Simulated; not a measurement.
# The cluster Al₂B₅: geometry, orbitals and charge

What does the cluster Al₂B₅ look like as a doublet, and where do its frontier electrons sit?

Method: UKS PBE0-D4/def2-TZVP; program: unnamed code, Gaussian basis.

The runs, in order: a search for the lowest solution at PBE-D4/def2-SVP; a single point at PBE0-D4/def2-TZVP.

5 further runs of the same task are left out: 3 that didn't finish, 2 set aside as unsound or not needed. Runs told in other sessions of the task aren't counted.

### 1 The relaxed structure

The geometry is that of the doublet, from an earlier relaxation (PBE0-D4/def2-SVP). At that level it is the lowest of the isomers that a small search found.

7 atoms, charge 0, spin multiplicity 2.

Atoms are counted from 1 here; the program's logs count them from 0.

Bond lengths: B1–B2 1.706 Å, B1–B3 1.694 Å, B1–B4 1.706 Å, B1–B5 1.694 Å, B1–Al6 2.281 Å, B2–B3 1.618 Å, B2–B4 1.569 Å, B2–Al7 2.378 Å, B3–Al6 2.091 Å, B3–Al7 2.358 Å, B4–B5 1.618 Å, B4–Al7 2.378 Å, B5–Al6 2.091 Å, B5–Al7 2.358 Å. Angles: B2–B1–B3 56.8°, B2–B1–B4 54.7°, B2–B1–B5 97.7°, B2–B1–Al6 111.4°, B3–B1–B4 97.7°, B3–B1–B5 95.6°, B3–B1–Al6 61.4°, B4–B1–B5 56.8°, B4–B1–Al6 111.4°, B5–B1–Al6 61.4°, B1–B2–B3 61.2°, B1–B2–B4 62.6°, B1–B2–Al7 92.8°, B3–B2–B4 106.9°, B3–B2–Al7 69.4°, B4–B2–Al7 70.7°, B1–B3–B2 62.0°, B1–B3–Al6 73.3° and more.

Bonds by kind at the end (by distance):

```csv
bond,count,shortest (Å),longest (Å)
B–B,7,1.569,1.706
Al–B,7,2.091,2.378
```

### 2 Searching for the lowest solution, PBE-D4/def2-SVP

start.molden holds the orbitals of an earlier run on this state, given as this run's starting guess.

The input, in.yaml:

```yaml
crystal:
  periodic: [false, false, false]
  atoms:
    - {symbol: B, position_ang: [-0.056003, 1.083591, -0.392263]}
    - {symbol: B, position_ang: [-1.206971, -0.108477, -0.798434]}
    - {symbol: B, position_ang: [0.339692, -0.347726, -1.207288]}
    - {symbol: B, position_ang: [-1.211290, 0.425264, 0.676711]}
    - {symbol: B, position_ang: [0.332784, 0.506015, 1.152015]}
    - {symbol: Al, position_ang: [2.006697, 0.169704, -0.055533]}
    - {symbol: Al, position_ang: [-0.204909, -1.728382, 0.624793]}
basis:
  gaussian: {orbitals: def2-SVP, initial_orbitals: start.molden}
magnetization: {spin_polarized: true, initial_magnetization: 1}
hamiltonian: {xc: pbe, dispersion: d4}
output: {orbitals: {seedname: orbitals}}
```

Command:

```console
$ dft run in.yaml --threads 4 --pin off --events-out ev --progress --plain --max-ram 4787MiB
```

Standard output:

```text
Functional definition: PBE
  name "PBE"
  cite "Perdew, Burke & Ernzerhof, Phys. Rev. Lett. 77, 3865 (1996) doi:10.1103/PhysRevLett.77.3865"
  parent pbe
  parameter kappa = 0.804
  parameter beta = 0.06672455060314922
  exchange = pbe_x(kappa = kappa, mu = beta*pi^2/3)
  correlation = pbe_c(beta = beta)
1156 factors; their error is unknown
mean field evaluation 1: about -16550.2533 eV, gradient 3.9e0 eV
mean field evaluation 2: about -16550.3457 eV, gradient 1.3e-1 eV
mean field evaluation 4: about -16550.2829 eV, gradient 3.5e-3 eV
mean field evaluation 8: about -16513.5131 eV, gradient 6.7e1 eV
mean field evaluation 16: about -16550.3459 eV, gradient 2.8e-1 eV
mean field evaluation 32: about -16550.2829 eV, gradient 1.2e-4 eV
mean field evaluation 64: about -16549.0115 eV, gradient 1.4e-1 eV
mean field -16550.28290082 eV, -608.2116784203 hartree, gradient 2.4e-5 eV, S^2 0.755501; 9 other end points of the search recorded, 0 dependent functions left out
reference -16550.28293481 eV, -608.2116796696 hartree; 26, 25 occupied and 80, 81 virtual orbitals, 1156 factors
Total energy: -16550.58356901 eV, -608.2227277725 hartree
```

Run time: 6 s. Hardware: 4 threads of Arm Neoverse V1, shared host.

HOMO -5.03 eV, LUMO -3.96 eV (over both spins); ⟨S²⟩ 0.756 (pure: 0.75).

### 3 Single point, PBE0-D4/def2-TZVP

Changes to in.yaml since step 2:

```diff
@@ -11,5 +11,6 @@
 basis:
-  gaussian: {orbitals: def2-SVP, initial_orbitals: start.molden}
+  gaussian: {orbitals: def2-TZVP, initial_orbitals: start.molden}
 magnetization: {spin_polarized: true, initial_magnetization: 1}
-hamiltonian: {xc: pbe, dispersion: d4}
+hamiltonian: {xc: pbe0, dispersion: d4}
+scf: {omitted_lower_state_checks: [starts]}
 output: {orbitals: {seedname: orbitals}}
```

Launched as before.

Standard output:

```text
Functional definition: PBE0
  name "PBE0"
  cite "Adamo & Barone, J. Chem. Phys. 110, 6158 (1999) doi:10.1063/1.478522"
  cite "Perdew, Burke & Ernzerhof, Phys. Rev. Lett. 77, 3865 (1996) doi:10.1103/PhysRevLett.77.3865"
  parent pbe
  parameter a = 0.25
  parameter kappa = 0.804
  parameter beta = 0.06672455060314922
  exchange = (1 - a)*pbe_x(kappa = kappa, mu = beta*pi^2/3) + a*exact_x
  correlation = pbe_c(beta = beta)
these checks for a lower state are left out or cut short: starts
1403 factors; their error is unknown
mean field evaluation 1: about -16557.1581 eV, gradient 7.2e1 eV
mean field evaluation 2: about -16559.6691 eV, gradient 2.3e0 eV
mean field evaluation 4: about -16559.7342 eV, gradient 1.5e-1 eV
mean field evaluation 8: about -16559.7345 eV, gradient 5.1e-5 eV
mean field -16559.73447350 eV, -608.5590173100 hartree, gradient 1.3e-5 eV, S^2 0.759249; 0 other end points of the search recorded, 0 dependent functions left out
reference -16559.73450178 eV, -608.5590183494 hartree; 26, 25 occupied and 203, 204 virtual orbitals, 1403 factors
Total energy: -16559.98604090 eV, -608.5682622414 hartree
Checks for a lower state left out: starts
```

It took 12 s on 4 threads of Arm Neoverse V1, shared host; peak memory 0.85 GiB.

Report: HOMO -5.84 eV, LUMO -3.15 eV (over both spins); ⟨S²⟩ 0.759 (pure: 0.75).

Mulliken charges, from this run's orbitals:

```
atom  value (e)
  B1       0.02
  B2       0.03
  B3      -0.15
  B4       0.03
  B5      -0.15
 Al6       0.14
 Al7       0.08
```

Mulliken spin populations:

```csv
atom,value (e)
B1,-0.05
B2,0.06
B3,0.03
B4,0.06
B5,0.03
Al6,0.81
Al7,0.05
```

Largest Mayer bond orders: B2–B4 1.11; B2–B3 0.95; B4–B5 0.95; B3–Al6 0.81; B5–Al6 0.81; B1–B2 0.65; B1–B4 0.65; B1–B3 0.65; B1–B5 0.65; B3–Al7 0.46.

Orbitals, density, ELF and potential are computed afterwards from the orbital file.

Frontier orbitals at PBE0-D4/def2-TZVP (alpha spin), with the share of their density that lies nearest to each atom:

| orbital | energy (eV) | lies on |
| --- | --- | --- |
| HOMO | -5.84 | Al6, Al7 about 31 % each; B3, B5 about 10 % each; B1, B2, B4 about 6 % each |
| LUMO | -2.98 | B2, B4 about 29 % each; B3, B5 about 16 % each |

ELF in a plane through or near 3 of the atoms.

Ten even steps from '0' (0.00) to '9' (0.99):
```
0000000000000000000000000000
0000000000000000000000000000
0000000000000000000000000000
0000000000122211000000000000
0000000012466544321000000000
0001110024677655543210000000
0146653235774125765543100000
1489986335772624777775410000
3899972002564126788987620000
5899931561144455689998620000
5899933784133334578876510000
3799961111233222366653200000
1589986434443112134421000000
0156765433453177715521000000
0011221112463177627852000000
0000000002588411279985100000
0000000002599999999984100000
0000000001489999999951000000
0000000000157899998510000000
0000000000001355531000000000
```
The map spans 9.2 Å across and 8.8 Å up, centred on the molecule. Atoms in the plane (x, y in Å): B1 (-0.1, 1.2), Al6 (-2.0, -0.1), Al7 (0.4, -1.8).

log10 of the density (e/Å³) in the same plane.

Ten even steps from ' ' (-4.0) to '@' (1.6):
```
                                                        
                      ............                      
              ........::::::::::........                
          ......::::::------------::::....              
  ......::::::::----==============------::::..          
....::::::------====++++++++++++++======----::....      
..::------========++++************++++++==----::....    
::::--======++++++++****##@@####******++++==--::::..    
::--====++++++++********############****++====--::..    
----==++++****%%%%##************######**++++==--::..    
----==++++**##@@@@%%********************++====--::..    
::--====++++**************************++++==--::::..    
::----====++++++++++++++++**####****++++====--::....    
..::------========++++++++**@@@@%%**++++==----::....    
....::::--------======++++**@@@@%%**++++==----::..      
  ....::::::::----====++++++******++++====--::....      
        ......::::----====++++++++++====----::....      
            ....::::----==============----::::..        
              ....::::----------------::::....          
                ......::::::::::::::::::....            
```
The map spans 9.2 Å across and 8.8 Å up, centred on the molecule. Atoms in the plane (x, y in Å): B1 (-0.1, 1.2), Al6 (-2.0, -0.1), Al7 (0.4, -1.8).

On the surface of density 0.002 e/bohr³ the electrostatic potential runs from -0.38 V near B5 to 1.10 V near Al6.

The spin density lies nearest to Al6 67 %.

### 4 Summary of results

```
                                         quantity                          value
                                      point group                             Cs
                                   commonest bond  B–B, 7 of mean length 1.658 Å
HOMO, LUMO at PBE0-D4/def2-TZVP (over both spins)                -5.84, -3.15 eV
                                             ⟨S²⟩                          0.759
```

No usable vibrations, so a minimum isn't proven. The alpha HOMO lies nearest to Al6, Al7 about 31 % each; B3, B5 about 10 % each and the alpha LUMO to B2, B4 about 29 % each; B3, B5 about 16 % each (shares on a coarse grid); over both spins the LUMO of beta spin, not drawn, take the frontier's place. Whether this spin is the lowest isn't tested here. The point group is read from a loosely relaxed geometry; soft torsions can leave it below the true symmetry.
